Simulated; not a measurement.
# InAsS4: from a guess to a relaxed structure

Where does this trial cell of InAsS4 go when cell and atoms are let free?

Program: an electronic-structure code. Level of theory: DFT PBE, scalar-relativistic, plane waves, PAW. These are calculated values, not measurements.

### 1 The starting structure

The structure is cubic, space group F-43m (No. 216). Conventional cell: a = 8.399 Å, b = 8.399 Å, c = 8.399 Å, α = 90.00°, β = 90.00°, γ = 90.00°. In (site symmetry -43m) is surrounded by 12 S at 3.48 Å and 4 As at 3.64 Å. Around As (site symmetry -43m) lie 12 S at 3.48 Å and 4 In at 3.64 Å. 

As a file:

```cif
data_structure
_symmetry_space_group_name_H-M 'F-43m'
_symmetry_Int_Tables_number 216
_cell_length_a 8.3991
_cell_length_b 8.3991
_cell_length_c 8.3991
_cell_angle_alpha 90.000
_cell_angle_beta 90.000
_cell_angle_gamma 90.000
_cell_volume 592.51
loop_
_atom_site_label
_atom_site_type_symbol
_atom_site_symmetry_multiplicity
_atom_site_Wyckoff_symbol
_atom_site_fract_x
_atom_site_fract_y
_atom_site_fract_z
_atom_site_occupancy
In1 In 4 c 0.25000 0.25000 0.25000 1
As1 As 4 b 0.50000 0.00000 0.00000 1
S1 S 16 e 0.12406 0.12406 0.87594 1
```

Recipe of the guess: species swapped into a database cell of CaMgNi4 (F-43m, No. 216), with As on the Ca sites, In on the Mg sites and S on the Ni sites. Its size is a rough estimate.

### 2 The guess as it stands, on a coarse mesh

Contents of input.yaml:

```yaml
crystal:
  lattice:
    - [0.0, 4.19954631, 4.19954631]
    - [4.19954631, 0.0, 4.19954631]
    - [4.19954631, 4.19954631, 0.0]
  atoms:
    - { symbol: In, position: [0.75, 0.75, 0.75] }
    - { symbol: As, position: [0.5, 0.5, 0.5] }
    - { symbol: S, position: [0.62783136, 0.12405621, 0.12405621] }
    - { symbol: S, position: [0.12405621, 0.12405621, 0.12405621] }
    - { symbol: S, position: [0.12405621, 0.12405621, 0.62783136] }
    - { symbol: S, position: [0.12405621, 0.62783136, 0.12405621] }
basis:
  ecutwfc: 420
kpoints:
  mp_grid: { grid: [4, 4, 4] }
hamiltonian:
  xc: pbe
scf:
  occupations: { method: gaussian, width: 0.1 }
  lower_state_search: "off"
output:
  forces: true
  stress: true
  eigenvalues: true
```

Launch:

```console
$ dft run input.yaml --threads 1 --pin off --max-ram 2560MiB --backend cpu --events-out ev --progress --plain --runs-dir out
```

Standard output, shortened:

```text
[...]
SCF converged after 7 iterations
Free energy (F): -14055.756542 eV
[...]
E sigma→0 (E₀):  -14055.721673 eV
Entropy (-TS):   -0.069739 eV (-11.623 meV/atom)
Fermi energy:    5.652308 eV
[...]
--- Forces (eV/Å), atoms counted from 1 ---
  atom   1  In    -0.00000000     0.00000000     0.00000000
  atom   2  As    -0.00000000     0.00000000     0.00000000
  atom   3  S     -0.08259745     0.08259745     0.08259745
  atom   4  S     -0.08259745    -0.08259745    -0.08259745
  atom   5  S      0.08259745     0.08259745    -0.08259745
  atom   6  S      0.08259745    -0.08259745     0.08259745
[...]
--- Stress (GPa, compression-positive) ---
       -7.650969       0.000000       0.000000
        0.000000      -7.650969      -0.000000
        0.000000      -0.000000      -7.650969
  P = ⅓ Tr σ = -7.6510 GPa (-76.510 kbar)
--- Band table (eV; the first three rows and the last of 8) ---
[...]
```

Run time: 2.9 s. Hardware: 1 thread of Intel Xeon Platinum 8488C (Sapphire Rapids), shared host; peak memory 0.42 GiB.

From the probe: pressure -7.7 GPa, largest force 0.14 eV/Å, gap on this mesh none (metal). A guess like this is first relaxed loosely on the coarse mesh.

### 3 A loose first relaxation

Edit input.yaml of step 2 so:

```diff
@@ -25 +25,6 @@
   eigenvalues: true
+relax:
+  adjacent_minimum: "off"
+  f_tol: 0.04
+  max_steps: 70
+  cell: { stress_tol: 0.4 }
```

Launch:

```console
$ dft run input.yaml --threads 1 --pin off --max-ram 2560MiB --backend cpu --events-out ev --progress --plain --runs-dir out
```

Standard output:

```text
Warning: RAYON_NUM_THREADS=1 ignored (pool sized by the plan → 1); use --threads N
Engine: dft, x86_64-unknown-linux-gnu
Pseudopotentials: kind: paw
Pseudopotential: In, paw, valence charge 13, recommended cutoff 420 eV (normal), In.paw
Pseudopotential: As, paw, valence charge 15, recommended cutoff 420 eV (normal), As.paw
Pseudopotential: S, paw, valence charge 6, recommended cutoff 420 eV (normal), S.paw
Functional definition: PBE
  parameter kappa = 0.804
  parameter beta = 0.06672455060314922
  exchange = pbe_x(kappa = kappa, mu = beta*pi^2/3)
  correlation = pbe_c(beta = beta)
Crystal: 6 atoms, lattice volume = 148.128 Å³
Basis set: ecut = 420 eV, 2891 PW (Γ), exchange–correlation on 80×80×80 points (8 copies of the dense FFT grid, shifted against one another)
Bands: 32, of which v1, the nominal top of the filled ones, is band 26 counted from 1 (25 counted from 0)
Symmetry: 24 space group operations
Space group: F-43m (ITA 216), of the structure as read, at distance tolerance 5.3e-5 Å
k-points: 8 of 64 (time reversal used)
Non-local potential: In, projectors of the file, l = 0: 2, l = 1: 2, l = 2: 2, l = 3: 2
Non-local potential: As, projectors of the file, l = 0: 2, l = 1: 2, l = 2: 3, l = 3: 1
Non-local potential: S, projectors of the file, l = 0: 2, l = 1: 2, l = 2: 2
PAW form: soft (Blöchl's): semilocal exchange-correlation on the pseudo side does not see the compensation charge
PAW one-centre angular grid: In, 590 points (default); XC on 64 Gauss nodes
PAW one-centre angular grid: As, 590 points (default); XC on 64 Gauss nodes
PAW one-centre angular grid: S, 110 points (default); XC on 64 Gauss nodes
Initial density: superposition of atomic densities (neutral atoms: chi_scale 0, normalization atom), corrected by the library's trained network
Initial wavefunctions: pseudopotential atomic-orbital guess
Functional: x = pbe(κ = 0.804, μ = 0.2195149727645171), c = pbe(β = 0.06672455060314922)
SCF iter   1: F=—  HF=-14055.763055 eV  |F-HF|=—  |Δ(HF+E_count)|=         —  Δρ=3.13e-3  dr2=2.39e-2  ethr=1.77e-3  ⟨swp⟩=9.2  Hψ=1135  notcnv=0
preconditioner: auto → Kerker (q_TF=auto, 2.291 Å⁻¹)  [metal: Δε(μ)=0.019 eV  Ē_g=8.514 eV  σ=0.100 eV  W_gap=0.11  n_scr=26 (ndim 8)  ℏωp=19.8 eV  f_vac=0.000  D(μ)=13.46/eV (n_scr^D=168)]
SCF iter   2: F=—  HF=-14055.756910 eV  |F-HF|=—  |Δ(HF+E_count)|=   6.15e-3  Δρ=1.54e-3  dr2=6.78e-3  ethr=4.59e-5  ⟨swp⟩=2.0  Hψ=356  notcnv=0
SCF iter   3: F=—  HF=-14055.756658 eV  |F-HF|=—  |Δ(HF+E_count)|=   2.52e-4  Δρ=3.88e-4  dr2=3.57e-4  ethr=1.30e-5  ⟨swp⟩=1.4  Hψ=271  notcnv=0
SCF iter   4: F=—  HF=-14055.756655 eV  |F-HF|=—  |Δ(HF+E_count)|=   2.40e-6  Δρ=1.69e-4  dr2=5.70e-5  ethr=6.87e-7  ⟨swp⟩=2.2  Hψ=432  notcnv=0
SCF iter   5: F=—  HF=-14055.756543 eV  |F-HF|=—  |Δ(HF+E_count)|=   1.12e-4  Δρ=3.88e-5  dr2=3.97e-6  ethr=1.10e-7  ⟨swp⟩=2.0  Hψ=459  notcnv=0
SCF iter   6: F=—  HF=-14055.756542 eV  |F-HF|=—  |Δ(HF+E_count)|=   1.27e-6  Δρ=1.81e-5  dr2=6.12e-7  ethr=7.63e-9  ⟨swp⟩=2.0  Hψ=413  notcnv=0
SCF iter   7: F=-14055.756542 eV  HF=-14055.756542 eV  |F-HF|=3.27e-11  |Δ(HF+E_count)|=   1.14e-7  Δρ=4.75e-6  dr2=4.78e-8  ethr=1.92e-10  ⟨swp⟩=6.6  Hψ=1033  notcnv=0
SCF 1 converged in 7 iterations: F = -14055.756542 eV  dr2 = 4.78e-8
relax step   1: F+E_penalty+E_count = -14055.75654191 eV  Δ(F+E_penalty+E_count) = +0.000e0 eV  max|allowed force component| = 8.260e-2 eV/Å  Δτ_max = 0.0000 Å  P = -7.651 GPa  Ω = 148.128 Å³  (7 SCF iters, dr2 threshold 1.00e-7 eV, accepted)
Crystal: 6 atoms, lattice volume = 127.503 Å³
Basis set: ecut = 420 eV, 2445 PW (Γ), exchange–correlation on 80×80×80 points (8 copies of the dense FFT grid, shifted against one another)
Initial density: handed on by an earlier stage of this run
Initial wavefunctions: those handed on with the density
iter 1 solved again at ethr=3.71e-4 eV; its pass at ethr=3.10e-3 eV (dr2=1.93e-1 eV) is discarded
SCF iter   1: F=—  HF=-14056.578831 eV  |F-HF|=—  |Δ(HF+E_count)|=         —  Δρ=6.31e-3  dr2=1.94e-1  ethr=3.71e-4  ⟨swp⟩=1.0  Hψ=1307  notcnv=0
preconditioner: auto → Kerker (q_TF=auto, 2.349 Å⁻¹)  [metal: Δε(μ)=0.045 eV  Ē_g=9.049 eV  σ=0.100 eV  W_gap=0.25  n_scr=26 (ndim 8)  ℏωp=21.3 eV  f_vac=0.000  D(μ)=13.81/eV (n_scr^D=168)]
SCF iter   2: F=—  HF=-14056.562698 eV  |F-HF|=—  |Δ(HF+E_count)|=   1.61e-2  Δρ=3.50e-3  dr2=6.32e-2  ethr=3.71e-4  ⟨swp⟩=1.0  Hψ=256  notcnv=0
SCF iter   3: F=—  HF=-14056.554154 eV  |F-HF|=—  |Δ(HF+E_count)|=   8.54e-3  Δρ=5.79e-4  dr2=6.93e-4  ethr=1.21e-4  ⟨swp⟩=1.0  Hψ=256  notcnv=0
SCF iter   4: F=—  HF=-14056.554192 eV  |F-HF|=—  |Δ(HF+E_count)|=   3.82e-5  Δρ=2.58e-4  dr2=1.44e-4  ethr=1.33e-6  ⟨swp⟩=2.4  Hψ=462  notcnv=0
SCF iter   5: F=—  HF=-14056.554154 eV  |F-HF|=—  |Δ(HF+E_count)|=   3.85e-5  Δρ=6.38e-5  dr2=1.11e-5  ethr=2.76e-7  ⟨swp⟩=2.0  Hψ=454  notcnv=0
SCF iter   6: F=—  HF=-14056.554154 eV  |F-HF|=—  |Δ(HF+E_count)|=   3.41e-7  Δρ=1.98e-5  dr2=1.08e-6  ethr=2.13e-8  ⟨swp⟩=2.0  Hψ=307  notcnv=0
SCF iter   7: F=-14056.554154 eV  HF=-14056.554154 eV  |F-HF|=4.60e-9  |Δ(HF+E_count)|=   1.95e-8  Δρ=3.57e-6  dr2=1.49e-8  ethr=1.15e-9  ⟨swp⟩=6.0  Hψ=1031  notcnv=0
SCF 2 converged in 7 iterations: F = -14056.554154 eV  dr2 = 1.49e-8
relax step   2: F+E_penalty+E_count = -14056.55415396 eV  Δ(F+E_penalty+E_count) = -7.976e-1 eV  max|allowed force component| = 1.208e-1 eV/Å  Δτ_max = 0.0099 Å  P = -4.019 GPa  Ω = 127.503 Å³  energy of the carried Pulay correction = +1.865e-3 eV  (7 SCF iters, dr2 threshold 6.00e-7 eV, accepted)
Crystal: 6 atoms, lattice volume = 109.591 Å³
Basis set: ecut = 420 eV, 2109 PW (Γ), exchange–correlation on 80×80×80 points (8 copies of the dense FFT grid, shifted against one another)
iter 1 solved again at ethr=8.24e-4 eV; its pass at ethr=3.10e-3 eV (dr2=4.28e-1 eV) is discarded
SCF iter   1: F=—  HF=-14056.717371 eV  |F-HF|=—  |Δ(HF+E_count)|=         —  Δρ=1.10e-2  dr2=4.24e-1  ethr=8.24e-4  ⟨swp⟩=1.0  Hψ=1384  notcnv=0
preconditioner: auto → Kerker (q_TF=auto, 2.410 Å⁻¹)  [metal: Δε(μ)=0.083 eV  Ē_g=9.789 eV  σ=0.100 eV  W_gap=0.42  n_scr=26 (ndim 8)  ℏωp=23.0 eV  f_vac=0.000  D(μ)=6.17/eV (n_scr^D=58)]
SCF iter   2: F=—  HF=-14056.682171 eV  |F-HF|=—  |Δ(HF+E_count)|=   3.52e-2  Δρ=6.53e-3  dr2=1.57e-1  ethr=8.16e-4  ⟨swp⟩=1.0  Hψ=256  notcnv=0
SCF iter   3: F=—  HF=-14056.660008 eV  |F-HF|=—  |Δ(HF+E_count)|=   2.22e-2  Δρ=1.26e-3  dr2=5.18e-3  ethr=3.01e-4  ⟨swp⟩=1.5  Hψ=263  notcnv=0
SCF iter   4: F=—  HF=-14056.659214 eV  |F-HF|=—  |Δ(HF+E_count)|=   7.94e-4  Δρ=6.21e-4  dr2=5.24e-4  ethr=9.96e-6  ⟨swp⟩=2.4  Hψ=428  notcnv=0
SCF iter   5: F=—  HF=-14056.659210 eV  |F-HF|=—  |Δ(HF+E_count)|=   3.61e-6  Δρ=1.52e-4  dr2=6.28e-5  ethr=1.01e-6  ⟨swp⟩=2.6  Hψ=420  notcnv=0
SCF iter   6: F=—  HF=-14056.659202 eV  |F-HF|=—  |Δ(HF+E_count)|=   8.29e-6  Δρ=4.28e-5  dr2=4.36e-6  ethr=1.21e-7  ⟨swp⟩=1.4  Hψ=261  notcnv=0
SCF iter   7: F=-14056.659201 eV  HF=-14056.659201 eV  |F-HF|=1.02e-7  |Δ(HF+E_count)|=   7.74e-7  Δρ=1.02e-5  dr2=1.44e-7  ethr=1.15e-9  ⟨swp⟩=6.6  Hψ=1051  notcnv=0
SCF 3 converged in 7 iterations: F = -14056.659201 eV  dr2 = 1.44e-7
relax step   3: F+E_penalty+E_count = -14056.65920101 eV  Δ(F+E_penalty+E_count) = -1.050e-1 eV  max|allowed force component| = 9.679e-2 eV/Å  Δτ_max = 0.0967 Å  P = +4.582 GPa  Ω = 109.591 Å³  energy of the carried Pulay correction = +3.729e-3 eV  (7 SCF iters, dr2 threshold 6.00e-7 eV, accepted)
Crystal: 6 atoms, lattice volume = 118.499 Å³
Basis set: ecut = 420 eV, 2277 PW (Γ), exchange–correlation on 80×80×80 points (8 copies of the dense FFT grid, shifted against one another)
iter 1 solved again at ethr=3.28e-4 eV; its pass at ethr=3.10e-3 eV (dr2=1.71e-1 eV) is discarded
SCF iter   1: F=—  HF=-14056.769147 eV  |F-HF|=—  |Δ(HF+E_count)|=         —  Δρ=6.38e-3  dr2=1.71e-1  ethr=3.28e-4  ⟨swp⟩=1.0  Hψ=1305  notcnv=0
preconditioner: auto → Kerker (q_TF=auto, 2.378 Å⁻¹)  [metal: Δε(μ)=0.035 eV  Ē_g=9.372 eV  σ=0.100 eV  W_gap=0.19  n_scr=26 (ndim 8)  ℏωp=22.1 eV  f_vac=0.000  D(μ)=8.22/eV (n_scr^D=88)]
SCF iter   2: F=—  HF=-14056.753933 eV  |F-HF|=—  |Δ(HF+E_count)|=   1.52e-2  Δρ=3.66e-3  dr2=5.82e-2  ethr=3.28e-4  ⟨swp⟩=1.0  Hψ=256  notcnv=0
SCF iter   3: F=—  HF=-14056.746278 eV  |F-HF|=—  |Δ(HF+E_count)|=   7.65e-3  Δρ=5.30e-4  dr2=3.82e-4  ethr=1.12e-4  ⟨swp⟩=1.5  Hψ=263  notcnv=0
SCF iter   4: F=—  HF=-14056.746166 eV  |F-HF|=—  |Δ(HF+E_count)|=   1.12e-4  Δρ=3.03e-4  dr2=7.66e-5  ethr=7.35e-7  ⟨swp⟩=2.1  Hψ=462  notcnv=0
SCF iter   5: F=—  HF=-14056.746177 eV  |F-HF|=—  |Δ(HF+E_count)|=   1.04e-5  Δρ=6.94e-5  dr2=1.06e-5  ethr=1.47e-7  ⟨swp⟩=2.0  Hψ=449  notcnv=0
SCF iter   6: F=-14056.746177 eV  HF=-14056.746177 eV  |F-HF|=1.96e-7  |Δ(HF+E_count)|=   2.30e-7  Δρ=1.64e-5  dr2=4.76e-7  ethr=1.15e-9  ⟨swp⟩=4.0  Hψ=995  notcnv=0
SCF 4 converged in 6 iterations: F = -14056.746177 eV  dr2 = 4.76e-7
relax step   4: F+E_penalty+E_count = -14056.74617654 eV  Δ(F+E_penalty+E_count) = -8.698e-2 eV  max|allowed force component| = 1.133e-1 eV/Å  Δτ_max = 0.0402 Å  P = -0.697 GPa  Ω = 118.499 Å³  energy of the carried Pulay correction = +2.771e-3 eV  (6 SCF iters, dr2 threshold 6.00e-7 eV, accepted)
Crystal: 6 atoms, lattice volume = 117.802 Å³
iter 1 solved again at ethr=5.77e-5 eV; its pass at ethr=3.10e-3 eV (dr2=3.00e-2 eV) is discarded
SCF iter   1: F=—  HF=-14056.769164 eV  |F-HF|=—  |Δ(HF+E_count)|=         —  Δρ=2.73e-3  dr2=2.76e-2  ethr=5.77e-5  ⟨swp⟩=1.9  Hψ=1084  notcnv=0
preconditioner: auto → Kerker (q_TF=auto, 2.381 Å⁻¹)  [metal: Δε(μ)=0.018 eV  Ē_g=9.447 eV  σ=0.100 eV  W_gap=0.10  n_scr=26 (ndim 8)  ℏωp=22.2 eV  f_vac=0.000  D(μ)=8.02/eV (n_scr^D=64)]
SCF iter   2: F=—  HF=-14056.767205 eV  |F-HF|=—  |Δ(HF+E_count)|=   1.96e-3  Δρ=1.57e-3  dr2=9.48e-3  ethr=5.32e-5  ⟨swp⟩=1.0  Hψ=256  notcnv=0
SCF iter   3: F=—  HF=-14056.766122 eV  |F-HF|=—  |Δ(HF+E_count)|=   1.08e-3  Δρ=2.35e-4  dr2=1.62e-4  ethr=1.82e-5  ⟨swp⟩=1.5  Hψ=263  notcnv=0
SCF iter   4: F=—  HF=-14056.766097 eV  |F-HF|=—  |Δ(HF+E_count)|=   2.44e-5  Δρ=1.14e-4  dr2=1.16e-5  ethr=3.12e-7  ⟨swp⟩=2.1  Hψ=442  notcnv=0
SCF iter   5: F=—  HF=-14056.766101 eV  |F-HF|=—  |Δ(HF+E_count)|=   3.65e-6  Δρ=1.89e-5  dr2=6.71e-7  ethr=2.22e-8  ⟨swp⟩=2.0  Hψ=460  notcnv=0
SCF iter   6: F=-14056.766101 eV  HF=-14056.766101 eV  |F-HF|=2.47e-8  |Δ(HF+E_count)|=   4.81e-8  Δρ=6.26e-6  dr2=6.30e-8  ethr=1.15e-9  ⟨swp⟩=5.0  Hψ=885  notcnv=0
SCF 5 converged in 6 iterations: F = -14056.766101 eV  dr2 = 6.30e-8
relax step   5: F+E_penalty+E_count = -14056.76610092 eV  Δ(F+E_penalty+E_count) = -1.992e-2 eV  max|allowed force component| = 3.813e-2 eV/Å  Δτ_max = 0.0352 Å  P = -0.062 GPa  Ω = 117.802 Å³  energy of the carried Pulay correction = +2.843e-3 eV  (6 SCF iters, dr2 threshold 6.00e-7 eV, accepted)
Initial wavefunctions: pseudopotential atomic-orbital guess (no wavefunctions were taken with the density)
iter 1 solved again at ethr=1.53e-6 eV; its pass at ethr=3.10e-3 eV (dr2=7.96e-4 eV) is discarded
SCF iter   1: F=—  HF=-14056.763842 eV  |F-HF|=—  |Δ(HF+E_count)|=         —  Δρ=1.72e-4  dr2=6.02e-6  ethr=1.53e-6  ⟨swp⟩=2.4  Hψ=1659  notcnv=0
preconditioner: auto → Kerker (q_TF=auto, 2.381 Å⁻¹)  [metal: Δε(μ)=0.005 eV  Ē_g=9.455 eV  σ=0.100 eV  W_gap=0.03  n_scr=26 (ndim 8)  ℏωp=22.2 eV  f_vac=0.000  D(μ)=7.83/eV (n_scr^D=64)]
SCF iter   2: F=—  HF=-14056.763851 eV  |F-HF|=—  |Δ(HF+E_count)|=   9.02e-6  Δρ=8.82e-5  dr2=1.83e-6  ethr=1.16e-8  ⟨swp⟩=2.0  Hψ=438  notcnv=0
SCF iter   3: F=—  HF=-14056.763854 eV  |F-HF|=—  |Δ(HF+E_count)|=   3.36e-6  Δρ=2.47e-5  dr2=2.68e-7  ethr=3.52e-9  ⟨swp⟩=2.0  Hψ=374  notcnv=0
SCF iter   4: F=—  HF=-14056.763854 eV  |F-HF|=—  |Δ(HF+E_count)|=   6.03e-8  Δρ=4.57e-6  dr2=2.32e-8  ethr=5.15e-10  ⟨swp⟩=2.0  Hψ=449  notcnv=0
SCF iter   5: F=—  HF=-14056.763854 eV  |F-HF|=—  |Δ(HF+E_count)|=   1.02e-8  Δρ=1.24e-6  dr2=3.85e-9  ethr=4.47e-11  ⟨swp⟩=2.0  Hψ=422  notcnv=0
SCF iter   6: F=-14056.763854 eV  HF=-14056.763854 eV  |F-HF|=1.13e-10  |Δ(HF+E_count)|=  3.78e-10  Δρ=2.50e-7  dr2=1.73e-10  ethr=7.38e-12  ⟨swp⟩=3.8  Hψ=752  notcnv=0
SCF 6 converged in 6 iterations: F = -14056.763854 eV  dr2 = 1.73e-10
relax step   6: F+E_penalty+E_count = -14056.76385417 eV  Δ(F+E_penalty+E_count) = +2.247e-3 eV  max|allowed force component| = 3.812e-2 eV/Å  Δτ_max = 0.0000 Å  P = -0.070 GPa  Ω = 117.802 Å³  stress off target by 7.02e-2 GPa  SCF on the basis re-selected at this cell (its energy is not comparable with the rows above)  (6 SCF iters)
basis re-selected at this cell: Δ(F+E_penalty+E_count) = +2.247e-3 eV, ΔP = -0.008 GPa vs the last step (what re-selecting the basis moved, of the pressure what is left beyond the Pulay correction that the steps carried, after the strain that the cell walked since its last selection, with what the two solves' SCF thresholds leave and, on support functions, any second-order correction that the steps lacked; it is no measure of the basis error at this ecutwfc). This SCF's stress stands 7.02e-2 GPa from its target on what of the cell is left free (relax.cell.stress_tol is 4.00e-1 GPa) and its largest allowed force component is 3.81e-2 eV/Å (relax.f_tol is 4.00e-2 eV/Å): within both
SCF converged after 6 iterations
Free energy (F): -14056.763854 eV
Harris-Foulkes:  -14056.763854 eV  (|F-HF|=1.13e-10)
Internal energy: -14056.724713 eV  (E = F + TS)
E sigma→0 (E₀):  -14056.744284 eV
Entropy (-TS):   -0.039141 eV (-6.524 meV/atom)
Fermi energy:    8.834487 eV
--- Per-component energies (eV) ---
  E_band       = -242.880983
  E_kinetic    = 757.546434
  E_local      = -3248.873447  (includes V_loc(G=0)·N_el)
  E_nonlocal   = -186.857488
  E_hartree    = 1519.997016
  E_xc         = -677.381339
  E_vxc        = -520.691316  (∫ρ·V_xc dr)
  E_paw        = -8386.308126  (= ΣΔE_a)
  E_vpaw       = -83.999251  (= ΣTr[D̂ρ^β])
  E_aug_tail   = 0.000040  (compensation charges beyond the density's cutoff)
  E_ewald      = -3834.847803
  E_smearing   = -0.039141  (= −TS)
  E_closure    = 0.000000  (closes the sum)
  Σ components = -14056.763854   (vs F -14056.763854, Δ=0.00e0)
--- Forces (eV/Å), atoms counted from 1 ---
  atom   1  In    -0.00000000     0.00000000     0.00000000
  atom   2  As    -0.00000000     0.00000000    -0.00000000
  atom   3  S     -0.03811999     0.03811999     0.03811999
  atom   4  S     -0.03811999    -0.03811999    -0.03811999
  atom   5  S      0.03811999     0.03811999    -0.03811999
  atom   6  S      0.03811999    -0.03811999     0.03811999
  max |Σ_I F_I| component: 1.04e-16 eV/Å
--- Stress (GPa, compression-positive) ---
       -0.070247       0.000000       0.000000
        0.000000      -0.070247      -0.000000
        0.000000      -0.000000      -0.070247
  P = ⅓ Tr σ = -0.0702 GPa (-0.702 kbar)
--- Band table (eV; the first three rows and the last of 8) ---
  k-point 0: bands = ["-27.5955", "-27.5955", "-27.5955", "-27.5952", "-27.5952", "-7.0953", "-5.5085", "-5.5085", "-5.5085", "-5.4800", "-5.4800", "-2.8608", "-2.8608", "-2.8608", "-1.4406", "1.4689", "3.2342", "3.2342", "3.2342", "4.9828", "4.9828", "5.6842", "7.2998", "7.2998", "7.2998", "9.7822", "9.7822", "9.7822", "10.6206", "10.6206", "10.6206", "14.2277"]
  k-point 1: bands = ["-27.5955", "-27.5955", "-27.5955", "-27.5952", "-27.5952", "-6.8512", "-5.5064", "-5.5064", "-5.5032", "-5.4818", "-5.4818", "-3.6890", "-2.9034", "-2.9034", "-1.3663", "1.9319", "3.4799", "3.4799", "3.5768", "4.7986", "4.7986", "5.7459", "8.2159", "8.2159", "8.3096", "8.6368", "8.6368", "9.6321", "9.8085", "10.6348", "10.6348", "12.5242"]
  k-point 2: bands = ["-27.5955", "-27.5955", "-27.5955", "-27.5952", "-27.5952", "-6.5158", "-5.5083", "-5.5083", "-5.4799", "-5.4799", "-5.4584", "-4.4811", "-2.9435", "-2.9435", "-1.3812", "2.0690", "3.4761", "3.4761", "4.5184", "5.5367", "5.5367", "6.0379", "6.8616", "6.8616", "8.0762", "8.9434", "9.3316", "9.3316", "9.8351", "10.8039", "10.8039", "12.9609"]
  k-point 7: bands = ["-27.5955", "-27.5955", "-27.5955", "-27.5952", "-27.5952", "-6.2863", "-5.5599", "-5.4979", "-5.4874", "-5.4821", "-5.3809", "-4.5335", "-3.3545", "-3.1865", "-1.4529", "2.6086", "3.4455", "3.6276", "5.4842", "5.5025", "5.5405", "6.3165", "6.4645", "7.8882", "8.1900", "8.2268", "9.1472", "9.4335", "9.4997", "9.5533", "10.1055", "12.3675"]
--- Relaxed structure (5 steps of the walk, 5 accepted, 1 SCFs on fresh bases) ---
  F+E_penalty+E_count = -14056.76385417 eV   max|allowed force component| = 3.812e-2 eV/Å   (the final SCF, on the basis selected at the relaxed cell)
  cell:  # Å, volume = 117.8021 Å³
    - [-1.2228892878949395e-33, 3.890819380286444, 3.890819380286444]
    - [3.890819380286444, -2.0381488131582357e-33, 3.890819380286444]
    - [3.890819380286444, 3.890819380286444, -2.3031081588688068e-32]
  atoms:
    - { symbol: In, position: [0.7500000000000001, 0.7500000000000001, 0.7500000000000001] }
    - { symbol: As, position: [0.5, 0.5, 0.5] }
    - { symbol: S, position: [0.6487989216293664, 0.11706702612354453, 0.11706702612354453] }
    - { symbol: S, position: [0.11706702612354454, 0.11706702612354454, 0.1170670261235446] }
    - { symbol: S, position: [0.11706702612354454, 0.11706702612354454, 0.6487989216293664] }
    - { symbol: S, position: [0.11706702612354458, 0.6487989216293664, 0.11706702612354453] }
```

It took 19 s on 1 thread of Intel Xeon Platinum 8488C (Sapphire Rapids), shared host; peak memory 0.44 GiB.

Step by step:

```
step  E - E(step 1) (eV/cell)  largest force component (eV/Å)  pressure (GPa)  volume (Å³)
   1                   0.0000                          0.0826           -7.65       148.13
   2                  -0.7976                          0.1208           -4.02       127.50
   3                  -0.9027                          0.0968            4.58       109.59
   4                  -0.9896                          0.1133           -0.70       118.50
   5                  -1.0096                          0.0381           -0.06       117.80
   6                  -1.0073                          0.0381           -0.07       117.80
```

Step 1 is the start. Step 6 repeats the geometry before it on a plane-wave basis chosen anew for that cell, so its energy need not be comparable with the rows above.

Lengths and angles in the start's conventional setting:

|  | before | after | change |
| --- | --- | --- | --- |
| a (Å) | 8.399 | 7.782 | -7.4 % |
| b (Å) | 8.399 | 7.782 | -7.4 % |
| c (Å) | 8.399 | 7.782 | -7.4 % |
| volume (Å³/atom) | 24.69 | 19.63 | -20.5 % |
| shortest distance (Å) | 2.947 | 2.577 | -12.6 % |
| space group (0.01 Å) | F-43m | F-43m | same |

Forces and stress were held to the start's 24 operations: a distortion of lower symmetry was not tested.

(Part 1 of 2 ends here.)
